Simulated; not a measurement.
# La3Sc3F: a trial structure relaxed, part 2 of 4

Aim: relax a trial structure of La3Sc3F and see where it ends.

DFT PBE, scalar-relativistic, plane waves, PAW. The steps go on from the part before.

### 3 Rough relaxation on the coarse mesh

File input.yaml:

```yaml
crystal:
  lattice:
    - [5.52264257, 0.0, 0.0]
    - [0.0, 5.52264257, 0.0]
    - [0.0, 0.0, 5.52264257]
  atoms:
    - { symbol: La, position: [0.0, 0.5, 0.0] }
    - { symbol: La, position: [0.5, 0.0, 0.0] }
    - { symbol: La, position: [0.0, 0.0, 0.5] }
    - { symbol: Sc, position: [0.0, 0.5, 0.5] }
    - { symbol: Sc, position: [0.5, 0.5, 0.0] }
    - { symbol: Sc, position: [0.5, 0.0, 0.5] }
    - { symbol: F, position: [0.5, 0.5, 0.5] }
basis:
  ecutwfc: 420
kpoints:
  mp_grid: { grid: [4, 4, 4] }
hamiltonian:
  xc: pbe
scf:
  occupations: { method: gaussian, width: 0.1 }
  lower_state_search: "off"
output:
  forces: true
  stress: true
  eigenvalues: true
relax:
  adjacent_minimum: "off"
  f_tol: 0.04
  max_steps: 70
  cell: { stress_tol: 0.4 }
```

The run is started by

```bash
dft run input.yaml --threads 1 --pin off --max-ram 2048MiB --backend cpu --events-out ev --progress --plain --runs-dir out
```

Output:

```text
Warning: RAYON_NUM_THREADS=1 ignored (pool sized by the plan → 1); use --threads N
Engine: dft, aarch64-unknown-linux-gnu
Pseudopotentials: kind: paw
Pseudopotential: La, paw, valence charge 11, recommended cutoff 420 eV (normal), La.paw
Pseudopotential: Sc, paw, valence charge 11, recommended cutoff 420 eV (normal), Sc.paw
Pseudopotential: F, paw, valence charge 7, recommended cutoff 420 eV (normal), F.paw
Functional definition: PBE
  parameter kappa = 0.804
  parameter beta = 0.06672455060314922
  exchange = pbe_x(kappa = kappa, mu = beta*pi^2/3)
  correlation = pbe_c(beta = beta)
Crystal: 7 atoms, lattice volume = 168.438 Å³
Basis set: ecut = 420 eV, 3287 PW (Γ), exchange–correlation on 80×80×80 points (8 copies of the dense FFT grid, shifted against one another)
Bands: 44, of which v1, the nominal top of the filled ones, is band 37 counted from 1 (36 counted from 0)
Symmetry: 48 space group operations
Space group: Pm-3m (ITA 221), of the structure as read, at distance tolerance 5.5e-5 Å
k-points: 10 of 64
Non-local potential: La, projectors of the file, l = 0: 3, l = 1: 2, l = 2: 2, l = 3: 3
Non-local potential: Sc, projectors of the file, l = 0: 3, l = 1: 2, l = 2: 3, l = 3: 1
Non-local potential: F, projectors of the file, l = 0: 2, l = 1: 2, l = 2: 1
PAW form: soft (Blöchl's): semilocal exchange-correlation on the pseudo side does not see the compensation charge
PAW one-centre angular grid: La, 590 points (default); XC on 64 Gauss nodes
PAW one-centre angular grid: Sc, 590 points (default); XC on 64 Gauss nodes
PAW one-centre angular grid: F, 110 points (default); XC on 64 Gauss nodes
Initial density: superposition of atomic densities (neutral atoms: chi_scale 0, normalization atom), corrected by the library's trained network
Initial wavefunctions: pseudopotential atomic-orbital guess
Functional: x = pbe(κ = 0.804, μ = 0.2195149727645171), c = pbe(β = 0.06672455060314922)
SCF iter   1: F=—  HF=-25959.967760 eV  |F-HF|=—  |Δ(HF+E_count)|=         —  Δρ=1.03e-2  dr2=3.55e-1  ethr=1.77e-3  ⟨swp⟩=5.9  Hψ=1951  notcnv=0
preconditioner: auto → Resta (q_TF=auto, 2.373 Å⁻¹)  ε∞=5.1  [insulator: Δε(μ)=0.101 eV  Ē_g=9.062 eV  σ=0.100 eV  W_gap=0.52  n_scr=32 (ndim 8)  ℏωp=18.3 eV  f_vac=0.000  D(μ)=8.99/eV (n_scr^D=80)  ε∞_Penn≈5.1]
SCF iter   2: F=—  HF=-25959.908686 eV  |F-HF|=—  |Δ(HF+E_count)|=   5.91e-2  Δρ=4.69e-3  dr2=6.79e-2  ethr=4.86e-4  ⟨swp⟩=2.3  Hψ=700  notcnv=0  defer=8
SCF iter   3: F=—  HF=-25959.893573 eV  |F-HF|=—  |Δ(HF+E_count)|=   1.51e-2  Δρ=1.58e-3  dr2=7.55e-3  ethr=9.30e-5  ⟨swp⟩=2.1  Hψ=616  notcnv=0  defer=8
SCF iter   4: F=—  HF=-25959.892530 eV  |F-HF|=—  |Δ(HF+E_count)|=   1.04e-3  Δρ=6.15e-4  dr2=5.04e-4  ethr=1.03e-5  ⟨swp⟩=2.0  Hψ=695  notcnv=0  defer=8
SCF iter   5: F=—  HF=-25959.892609 eV  |F-HF|=—  |Δ(HF+E_count)|=   7.87e-5  Δρ=1.40e-4  dr2=4.03e-5  ethr=6.91e-7  ⟨swp⟩=2.0  Hψ=834  notcnv=0  defer=9
SCF iter   6: F=—  HF=-25959.892582 eV  |F-HF|=—  |Δ(HF+E_count)|=   2.69e-5  Δρ=5.91e-5  dr2=8.54e-6  ethr=5.51e-8  ⟨swp⟩=2.0  Hψ=710  notcnv=0  defer=9
SCF iter   7: F=-25959.892581 eV  HF=-25959.892581 eV  |F-HF|=8.56e-9  |Δ(HF+E_count)|=   8.76e-7  Δρ=7.80e-6  dr2=9.15e-8  ethr=1.37e-10  ⟨swp⟩=10.3  Hψ=2468  notcnv=0
SCF 1 converged in 7 iterations: F = -25959.892581 eV  dr2 = 9.15e-8
relax step   1: F+E_penalty+E_count = -25959.89258097 eV  Δ(F+E_penalty+E_count) = +0.000e0 eV  max|allowed force component| = 4.711e-29 eV/Å  Δτ_max = 0.0000 Å  P = +8.106 GPa  Ω = 168.438 Å³  (7 SCF iters, dr2 threshold 1.00e-7 eV, accepted)
Crystal: 7 atoms, lattice volume = 194.293 Å³
Basis set: ecut = 420 eV, 3791 PW (Γ), exchange–correlation on 80×80×80 points (8 copies of the dense FFT grid, shifted against one another)
Initial density: handed on by an earlier stage of this run
Initial wavefunctions: those handed on with the density
SCF iter   1: F=—  HF=-25961.472713 eV  |F-HF|=—  |Δ(HF+E_count)|=         —  Δρ=2.99e-2  dr2=2.90e0  ethr=3.10e-3  ⟨swp⟩=13.1  Hψ=2123  notcnv=0
preconditioner: auto → Kerker (q_TF=auto, 2.318 Å⁻¹)  [metal: Δε(μ)=0.049 eV  Ē_g=9.138 eV  σ=0.100 eV  W_gap=0.27  n_scr=32 (ndim 8)  ℏωp=17.1 eV  f_vac=0.000  D(μ)=14.61/eV (n_scr^D=170)]
SCF iter   2: F=—  HF=-25960.913409 eV  |F-HF|=—  |Δ(HF+E_count)|=   5.59e-1  Δρ=1.05e-2  dr2=6.95e-1  ethr=3.10e-3  ⟨swp⟩=2.2  Hψ=799  notcnv=0  defer=10
SCF iter   3: F=—  HF=-25960.745469 eV  |F-HF|=—  |Δ(HF+E_count)|=   1.68e-1  Δρ=5.54e-3  dr2=2.40e-1  ethr=9.53e-4  ⟨swp⟩=2.0  Hψ=579  notcnv=0  defer=10
SCF iter   4: F=—  HF=-25960.667654 eV  |F-HF|=—  |Δ(HF+E_count)|=   7.78e-2  Δρ=2.04e-3  dr2=8.83e-3  ethr=3.29e-4  ⟨swp⟩=2.3  Hψ=622  notcnv=0  defer=10
SCF iter   5: F=—  HF=-25960.668679 eV  |F-HF|=—  |Δ(HF+E_count)|=   1.03e-3  Δρ=6.25e-4  dr2=8.70e-4  ethr=1.21e-5  ⟨swp⟩=2.0  Hψ=842  notcnv=0  defer=10
SCF iter   6: F=—  HF=-25960.668843 eV  |F-HF|=—  |Δ(HF+E_count)|=   1.64e-4  Δρ=1.64e-4  dr2=8.69e-5  ethr=1.19e-6  ⟨swp⟩=2.0  Hψ=609  notcnv=0  defer=10
SCF iter   7: F=—  HF=-25960.668828 eV  |F-HF|=—  |Δ(HF+E_count)|=   1.49e-5  Δρ=4.41e-5  dr2=4.87e-6  ethr=1.19e-7  ⟨swp⟩=2.0  Hψ=669  notcnv=0  defer=10
SCF iter   8: F=-25960.668828 eV  HF=-25960.668828 eV  |F-HF|=1.22e-7  |Δ(HF+E_count)|=   2.79e-8  Δρ=1.14e-5  dr2=3.39e-7  ethr=9.59e-10  ⟨swp⟩=13.7  Hψ=2725  notcnv=0
SCF 2 converged in 8 iterations: F = -25960.668828 eV  dr2 = 3.39e-7
relax step   2: F+E_penalty+E_count = -25960.66882802 eV  Δ(F+E_penalty+E_count) = -7.762e-1 eV  max|allowed force component| = 1.976e-29 eV/Å  Δτ_max = 0.0000 Å  P = +2.276 GPa  Ω = 194.293 Å³  energy of the carried Pulay correction = -1.366e-2 eV  (8 SCF iters, dr2 threshold 7.00e-7 eV, accepted)
Crystal: 7 atoms, lattice volume = 206.649 Å³
Basis set: ecut = 420 eV, 3959 PW (Γ), exchange–correlation on 80×80×80 points (8 copies of the dense FFT grid, shifted against one another)
iter 1 solved again at ethr=8.10e-4 eV; its pass at ethr=3.10e-3 eV (dr2=5.91e-1 eV) is discarded
SCF iter   1: F=—  HF=-25960.907042 eV  |F-HF|=—  |Δ(HF+E_count)|=         —  Δρ=1.33e-2  dr2=5.95e-1  ethr=8.10e-4  ⟨swp⟩=1.0  Hψ=2336  notcnv=0
preconditioner: auto → Kerker (q_TF=auto, 2.294 Å⁻¹)  [metal: Δε(μ)=0.037 eV  Ē_g=8.935 eV  σ=0.100 eV  W_gap=0.20  n_scr=32 (ndim 8)  ℏωp=16.5 eV  f_vac=0.000  D(μ)=17.85/eV (n_scr^D=202)]
SCF iter   2: F=—  HF=-25960.805438 eV  |F-HF|=—  |Δ(HF+E_count)|=   1.02e-1  Δρ=4.22e-3  dr2=1.30e-1  ethr=8.10e-4  ⟨swp⟩=2.2  Hψ=719  notcnv=0
SCF iter   3: F=—  HF=-25960.775790 eV  |F-HF|=—  |Δ(HF+E_count)|=   2.96e-2  Δρ=2.25e-3  dr2=4.74e-2  ethr=1.78e-4  ⟨swp⟩=1.1  Hψ=521  notcnv=0
SCF iter   4: F=—  HF=-25960.761053 eV  |F-HF|=—  |Δ(HF+E_count)|=   1.47e-2  Δρ=9.50e-4  dr2=1.64e-3  ethr=6.49e-5  ⟨swp⟩=2.0  Hψ=738  notcnv=0
SCF iter   5: F=—  HF=-25960.761452 eV  |F-HF|=—  |Δ(HF+E_count)|=   3.99e-4  Δρ=2.21e-4  dr2=1.53e-4  ethr=2.25e-6  ⟨swp⟩=2.0  Hψ=764  notcnv=0  defer=1
SCF iter   6: F=—  HF=-25960.761759 eV  |F-HF|=—  |Δ(HF+E_count)|=   3.07e-4  Δρ=7.02e-5  dr2=1.54e-5  ethr=2.10e-7  ⟨swp⟩=2.0  Hψ=655  notcnv=0  defer=1
SCF iter   7: F=—  HF=-25960.761759 eV  |F-HF|=—  |Δ(HF+E_count)|=   3.93e-7  Δρ=2.40e-5  dr2=1.79e-6  ethr=2.10e-8  ⟨swp⟩=2.2  Hψ=810  notcnv=0  defer=1
SCF iter   8: F=-25960.761759 eV  HF=-25960.761759 eV  |F-HF|=2.62e-8  |Δ(HF+E_count)|=   1.63e-7  Δρ=5.58e-6  dr2=9.43e-8  ethr=9.59e-10  ⟨swp⟩=12.0  Hψ=2404  notcnv=0
SCF 3 converged in 8 iterations: F = -25960.761759 eV  dr2 = 9.43e-8
relax step   3: F+E_penalty+E_count = -25960.76175921 eV  Δ(F+E_penalty+E_count) = -9.293e-2 eV  max|allowed force component| = 2.382e-29 eV/Å  Δτ_max = 0.0000 Å  P = +0.337 GPa  Ω = 206.649 Å³  energy of the carried Pulay correction = -1.953e-2 eV  (8 SCF iters, dr2 threshold 7.00e-7 eV, accepted)
Initial wavefunctions: pseudopotential atomic-orbital guess (no wavefunctions were taken with the density)
iter 1 solved again at ethr=1.80e-6 eV; its pass at ethr=3.10e-3 eV (dr2=1.32e-3 eV) is discarded
SCF iter   1: F=—  HF=-25960.822645 eV  |F-HF|=—  |Δ(HF+E_count)|=         —  Δρ=1.51e-3  dr2=8.98e-4  ethr=1.80e-6  ⟨swp⟩=3.5  Hψ=3088  notcnv=0
preconditioner: auto → Kerker (q_TF=auto, 2.294 Å⁻¹)  [metal: Δε(μ)=0.041 eV  Ē_g=8.871 eV  σ=0.100 eV  W_gap=0.22  n_scr=32 (ndim 8)  ℏωp=16.5 eV  f_vac=0.000  D(μ)=18.88/eV (n_scr^D=250)]
SCF iter   2: F=—  HF=-25960.823084 eV  |F-HF|=—  |Δ(HF+E_count)|=   4.39e-4  Δρ=5.83e-4  dr2=1.22e-4  ethr=1.23e-6  ⟨swp⟩=2.0  Hψ=602  notcnv=0
SCF iter   3: F=—  HF=-25960.823290 eV  |F-HF|=—  |Δ(HF+E_count)|=   2.07e-4  Δρ=2.30e-4  dr2=2.48e-5  ethr=1.68e-7  ⟨swp⟩=2.0  Hψ=584  notcnv=0
SCF iter   4: F=—  HF=-25960.823592 eV  |F-HF|=—  |Δ(HF+E_count)|=   3.02e-4  Δρ=8.58e-6  dr2=9.77e-8  ethr=3.40e-8  ⟨swp⟩=2.0  Hψ=647  notcnv=0
SCF iter   5: F=—  HF=-25960.823597 eV  |F-HF|=—  |Δ(HF+E_count)|=   5.00e-6  Δρ=2.07e-6  dr2=1.45e-8  ethr=1.34e-10  ⟨swp⟩=2.0  Hψ=789  notcnv=0
SCF iter   6: F=-25960.823597 eV  HF=-25960.823597 eV  |F-HF|=1.17e-9  |Δ(HF+E_count)|=  6.33e-10  Δρ=9.75e-7  dr2=2.44e-9  ethr=6.14e-12  ⟨swp⟩=6.7  Hψ=1790  notcnv=0
SCF 4 converged in 6 iterations: F = -25960.823597 eV  dr2 = 2.44e-9
relax step   4: F+E_penalty+E_count = -25960.82359697 eV  Δ(F+E_penalty+E_count) = -6.184e-2 eV  max|allowed force component| = 2.216e-29 eV/Å  Δτ_max = 0.0000 Å  P = +0.783 GPa  Ω = 206.649 Å³  stress off target by 7.83e-1 GPa  SCF on the basis re-selected at this cell (its energy is not comparable with the rows above)  (6 SCF iters)
basis re-selected at this cell: Δ(F+E_penalty+E_count) = -6.184e-2 eV, ΔP = +0.446 GPa vs the last step (what re-selecting the basis moved, of the pressure what is left beyond the Pulay correction that the steps carried, after the strain that the cell walked since its last selection, with what the two solves' SCF thresholds leave and, on support functions, any second-order correction that the steps lacked; it is no measure of the basis error at this ecutwfc). This SCF's stress stands 7.83e-1 GPa from its target on what of the cell is left free (relax.cell.stress_tol is 4.00e-1 GPa) and its largest allowed force component is 2.22e-29 eV/Å (relax.f_tol is 4.00e-2 eV/Å): not within both, so this SCF does not close the relaxation
Crystal: 7 atoms, lattice volume = 212.038 Å³
Basis set: ecut = 420 eV, 4139 PW (Γ), exchange–correlation on 80×80×80 points (8 copies of the dense FFT grid, shifted against one another)
iter 1 solved again at ethr=1.49e-4 eV; its pass at ethr=3.10e-3 eV (dr2=1.09e-1 eV) is discarded
SCF iter   1: F=—  HF=-25960.861013 eV  |F-HF|=—  |Δ(HF+E_count)|=         —  Δρ=5.76e-3  dr2=1.12e-1  ethr=1.49e-4  ⟨swp⟩=1.0  Hψ=2116  notcnv=0
preconditioner: auto → Kerker (q_TF=auto, 2.284 Å⁻¹)  [metal: Δε(μ)=0.048 eV  Ē_g=2.467 eV  σ=0.100 eV  W_gap=0.26  n_scr=32 (ndim 8)  ℏωp=12.2 eV  f_vac=0.000  D(μ)=19.45/eV (n_scr^D=250)]
SCF iter   2: F=—  HF=-25960.843056 eV  |F-HF|=—  |Δ(HF+E_count)|=   1.80e-2  Δρ=1.71e-3  dr2=2.36e-2  ethr=1.49e-4  ⟨swp⟩=2.0  Hψ=578  notcnv=0
SCF iter   3: F=—  HF=-25960.838067 eV  |F-HF|=—  |Δ(HF+E_count)|=   4.99e-3  Δρ=9.02e-4  dr2=8.07e-3  ethr=3.23e-5  ⟨swp⟩=1.9  Hψ=591  notcnv=0
SCF iter   4: F=—  HF=-25960.835589 eV  |F-HF|=—  |Δ(HF+E_count)|=   2.48e-3  Δρ=3.53e-4  dr2=3.03e-4  ethr=1.11e-5  ⟨swp⟩=2.0  Hψ=699  notcnv=0
SCF iter   5: F=—  HF=-25960.836125 eV  |F-HF|=—  |Δ(HF+E_count)|=   5.36e-4  Δρ=1.21e-4  dr2=4.01e-5  ethr=4.15e-7  ⟨swp⟩=2.0  Hψ=598  notcnv=0
SCF iter   6: F=—  HF=-25960.836131 eV  |F-HF|=—  |Δ(HF+E_count)|=   5.86e-6  Δρ=3.69e-5  dr2=4.37e-6  ethr=5.49e-8  ⟨swp⟩=2.0  Hψ=671  notcnv=0
SCF iter   7: F=-25960.836131 eV  HF=-25960.836131 eV  |F-HF|=8.00e-9  |Δ(HF+E_count)|=   1.73e-7  Δρ=9.16e-6  dr2=2.60e-7  ethr=9.59e-10  ⟨swp⟩=11.0  Hψ=2366  notcnv=0
SCF 5 converged in 7 iterations: F = -25960.836131 eV  dr2 = 2.60e-7
relax step   5: F+E_penalty+E_count = -25960.83613139 eV  Δ(F+E_penalty+E_count) = -1.253e-2 eV  max|allowed force component| = 1.816e-29 eV/Å  Δτ_max = 0.0000 Å  P = +0.130 GPa  Ω = 212.038 Å³  energy of the carried Pulay correction = -2.649e-3 eV  (7 SCF iters, dr2 threshold 7.00e-7 eV, accepted)
iter 1 solved again at ethr=4.82e-7 eV; its pass at ethr=3.10e-3 eV (dr2=3.52e-4 eV) is discarded
SCF iter   1: F=—  HF=-25960.838224 eV  |F-HF|=—  |Δ(HF+E_count)|=         —  Δρ=9.47e-5  dr2=3.17e-6  ethr=4.82e-7  ⟨swp⟩=4.2  Hψ=3410  notcnv=0
preconditioner: auto → Kerker (q_TF=auto, 2.284 Å⁻¹)  [metal: Δε(μ)=0.036 eV  Ē_g=2.367 eV  σ=0.100 eV  W_gap=0.20  n_scr=32 (ndim 8)  ℏωp=12.2 eV  f_vac=0.000  D(μ)=19.85/eV (n_scr^D=250)]
SCF iter   2: F=—  HF=-25960.838710 eV  |F-HF|=—  |Δ(HF+E_count)|=   4.87e-4  Δρ=4.10e-5  dr2=6.79e-7  ethr=4.34e-9  ⟨swp⟩=2.1  Hψ=825  notcnv=0
SCF iter   3: F=—  HF=-25960.838712 eV  |F-HF|=—  |Δ(HF+E_count)|=   1.84e-6  Δρ=1.26e-5  dr2=1.01e-7  ethr=9.31e-10  ⟨swp⟩=2.0  Hψ=613  notcnv=0
SCF iter   4: F=—  HF=-25960.838712 eV  |F-HF|=—  |Δ(HF+E_count)|=   1.62e-7  Δρ=1.22e-6  dr2=5.52e-9  ethr=1.39e-10  ⟨swp⟩=2.0  Hψ=683  notcnv=0
iter 5 did not close the SCF: its close was put off for the readings that it lacked (scf_convergence_deferred on its scf_iter line)
SCF iter   5: F=-25960.838712 eV  HF=-25960.838712 eV  |F-HF|=5.75e-10  |Δ(HF+E_count)|=   1.08e-9  Δρ=4.90e-7  dr2=8.41e-10  ethr=7.56e-12  ⟨swp⟩=2.1  Hψ=740  notcnv=0
SCF iter   6: F=-25960.838712 eV  HF=-25960.838712 eV  |F-HF|=7.28e-12  |Δ(HF+E_count)|=  7.64e-11  Δρ=1.40e-7  dr2=6.42e-11  ethr=1.15e-12  ⟨swp⟩=3.0  Hψ=1524  notcnv=0
SCF 6 converged in 6 iterations: F = -25960.838712 eV  dr2 = 6.42e-11
relax step   6: F+E_penalty+E_count = -25960.83871238 eV  Δ(F+E_penalty+E_count) = -2.581e-3 eV  max|allowed force component| = 1.918e-29 eV/Å  Δτ_max = 0.0000 Å  P = +0.133 GPa  Ω = 212.038 Å³  stress off target by 1.33e-1 GPa  SCF on the basis re-selected at this cell (its energy is not comparable with the rows above)  (6 SCF iters)
basis re-selected at this cell: Δ(F+E_penalty+E_count) = -2.581e-3 eV, ΔP = +0.002 GPa vs the last step (what re-selecting the basis moved, of the pressure what is left beyond the Pulay correction that the steps carried, after the strain that the cell walked since its last selection, with what the two solves' SCF thresholds leave and, on support functions, any second-order correction that the steps lacked; it is no measure of the basis error at this ecutwfc). This SCF's stress stands 1.33e-1 GPa from its target on what of the cell is left free (relax.cell.stress_tol is 4.00e-1 GPa) and its largest allowed force component is 1.92e-29 eV/Å (relax.f_tol is 4.00e-2 eV/Å): within both
SCF converged after 6 iterations
Free energy (F): -25960.838712 eV
Harris-Foulkes:  -25960.838712 eV  (|F-HF|=7.28e-12)
Internal energy: -25960.739469 eV  (E = F + TS)
E sigma→0 (E₀):  -25960.789090 eV
Entropy (-TS):   -0.099244 eV (-14.178 meV/atom)
Fermi energy:    8.788357 eV
--- Per-component energies (eV) ---
  E_band       = -737.916071
  E_kinetic    = 1573.573621
  E_local      = -4804.090994  (includes V_loc(G=0)·N_el)
  E_nonlocal   = 613.463195
  E_hartree    = 1707.810348
  E_xc         = -810.048961
  E_vxc        = -931.520798  (∫ρ·V_xc dr)
  E_paw        = -19315.659605  (= ΣΔE_a)
  E_vpaw       = -604.963877  (= ΣTr[D̂ρ^β])
  E_aug_tail   = 0.002052  (compensation charges beyond the density's cutoff)
  E_ewald      = -4925.789125
  E_smearing   = -0.099244  (= −TS)
  E_closure    = 0.000000  (closes the sum)
  Σ components = -25960.838712   (vs F -25960.838712, Δ=0.00e0)
--- Forces (eV/Å), atoms counted from 1 ---
  atom   1  La    -0.00000000    -0.00000000     0.00000000
  atom   2  La     0.00000000     0.00000000    -0.00000000
  atom   3  La     0.00000000     0.00000000     0.00000000
  atom   4  Sc    -0.00000000    -0.00000000     0.00000000
  atom   5  Sc    -0.00000000     0.00000000    -0.00000000
  atom   6  Sc    -0.00000000     0.00000000    -0.00000000
  atom   7  F      0.00000000    -0.00000000    -0.00000000
  max |Σ_I F_I| component: 2.26e-29 eV/Å
--- Stress (GPa, compression-positive) ---
        0.132833       0.000000      -0.000000
        0.000000       0.132833       0.000000
       -0.000000       0.000000       0.132833
  P = ⅓ Tr σ = 0.1328 GPa (1.328 kbar)
--- Band table (eV; the first three rows and the last of 10) ---
  k-point 0: bands = ["-40.8206", "-40.8183", "-40.8183", "-23.7583", "-23.7150", "-23.7150", "-19.5284", "-19.5284", "-19.5284", "-19.5126", "-19.5126", "-19.5126", "-19.5045", "-19.5045", "-19.5045", "-13.6550", "-7.6463", "-7.6463", "-7.6463", "-7.5047", "-7.5047", "-7.5047", "-7.2843", "-7.2843", "-7.2843", "4.5791", "4.5791", "4.5791", "5.7067", "7.2391", "7.2391", "7.2391", "7.4379", "7.4379", "8.0921", "8.5585", "8.6632", "8.6632", "8.6632", "8.6635", "8.6635", "10.1685", "10.5004", "10.5004"]
  k-point 1: bands = ["-40.8203", "-40.8186", "-40.8183", "-23.7582", "-23.7222", "-23.7221", "-19.5265", "-19.5265", "-19.5207", "-19.5131", "-19.5131", "-19.5057", "-19.5057", "-19.4939", "-19.4939", "-13.6529", "-7.6593", "-7.6240", "-7.6240", "-7.5621", "-7.5145", "-7.5145", "-7.3353", "-7.3024", "-7.3024", "4.4490", "4.5538", "4.5538", "6.1555", "7.3890", "7.4900", "7.5699", "7.5699", "7.7407", "8.2730", "8.3907", "8.6121", "8.8128", "8.8128", "8.8451", "8.9664", "9.9274", "10.0203", "10.0203"]
  k-point 2: bands = ["-40.8198", "-40.8191", "-40.8183", "-23.7580", "-23.7295", "-23.7291", "-19.5240", "-19.5240", "-19.5183", "-19.5141", "-19.5141", "-19.5069", "-19.5069", "-19.4780", "-19.4752", "-13.6508", "-7.6755", "-7.6188", "-7.5920", "-7.5920", "-7.5329", "-7.5329", "-7.3825", "-7.3216", "-7.3216", "4.3468", "4.5300", "4.5300", "6.9201", "7.1009", "7.6922", "7.9334", "7.9795", "8.3142", "8.3142", "8.4542", "8.4542", "8.4697", "8.6272", "9.6493", "9.6860", "9.8792", "9.8792", "10.0237"]
  k-point 9: bands = ["-40.8190", "-40.8190", "-40.8190", "-23.7574", "-23.7574", "-23.7574", "-19.5352", "-19.5095", "-19.5095", "-19.4932", "-19.4932", "-19.4932", "-19.4598", "-19.4598", "-19.4598", "-13.6421", "-7.7844", "-7.7844", "-7.7844", "-7.6751", "-7.5120", "-7.5120", "-7.5120", "-7.2390", "-7.2390", "4.4077", "4.4077", "4.4077", "7.7718", "7.9159", "7.9159", "7.9159", "8.8452", "9.2225", "9.2225", "9.2225", "9.5050", "9.5050", "9.7281", "9.7281", "9.7281", "9.9765", "9.9765", "9.9765"]
--- Relaxed structure (4 steps of the walk, 4 accepted, 2 SCFs on fresh bases) ---
  F+E_penalty+E_count = -25960.83871238 eV   max|allowed force component| = 1.918e-29 eV/Å   (the final SCF, on the basis selected at the relaxed cell)
  cell:  # Å, volume = 212.0380 Å³
    - [5.9630878130536376, 2.046300565911438e-33, 1.0271626370065257e-33]
    - [1.0191379289049124e-33, 5.9630878130536376, 5.7777898331617076e-34]
    - [0.0, 5.7777898331617076e-34, 5.9630878130536376]
  atoms:
    - { symbol: La, position: [-5.409675773226604e-48, 0.5, 3.784634829490549e-48] }
    - { symbol: La, position: [0.5, 3.652065699869976e-47, -1.2070205430776356e-47] }
    - { symbol: La, position: [-1.9705203741648935e-47, 1.2656075455228565e-46, 0.5] }
    - { symbol: Sc, position: [-7.54468022364825e-47, 0.5, 0.5] }
    - { symbol: Sc, position: [0.5, 0.5, 3.784634829490549e-48] }
    - { symbol: Sc, position: [0.5, 9.74703834476422e-47, 0.5] }
    - { symbol: F, position: [0.5, 0.5, 0.5] }
```

It took 48 s on 1 thread of Arm Neoverse V1, shared host; peak memory 0.48 GiB.

The steps of the relaxation:

```csv
step,energy from step 1 (eV/cell),largest force component (eV/Å),pressure (GPa),volume (Å³)
1,0.0000,0.0000,8.11,168.44
2,-0.7762,0.0000,2.28,194.29
3,-0.8692,0.0000,0.34,206.65
4,-0.9310,0.0000,0.78,206.65
5,-0.9435,0.0000,0.13,212.04
6,-0.9461,0.0000,0.13,212.04
```

Step 1 is the start. Steps 4, 6 each repeat the geometry before them on a plane-wave basis chosen anew, so the energy can jump there without any move.

|  | before | after | change |
| --- | --- | --- | --- |
| a (Å) | 5.523 | 5.963 | +8.0 % |
| b (Å) | 5.523 | 5.963 | +8.0 % |
| c (Å) | 5.523 | 5.963 | +8.0 % |
| volume (Å³/atom) | 24.06 | 30.29 | +25.9 % |
| shortest distance (Å) | 2.761 | 2.982 | +8.0 % |
| space group (0.01 Å) | Pm-3m | Pm-3m | same |

The run keeps the 48 symmetry operations of the start, so it could not have lowered the symmetry.

[end of part 2 of 4]
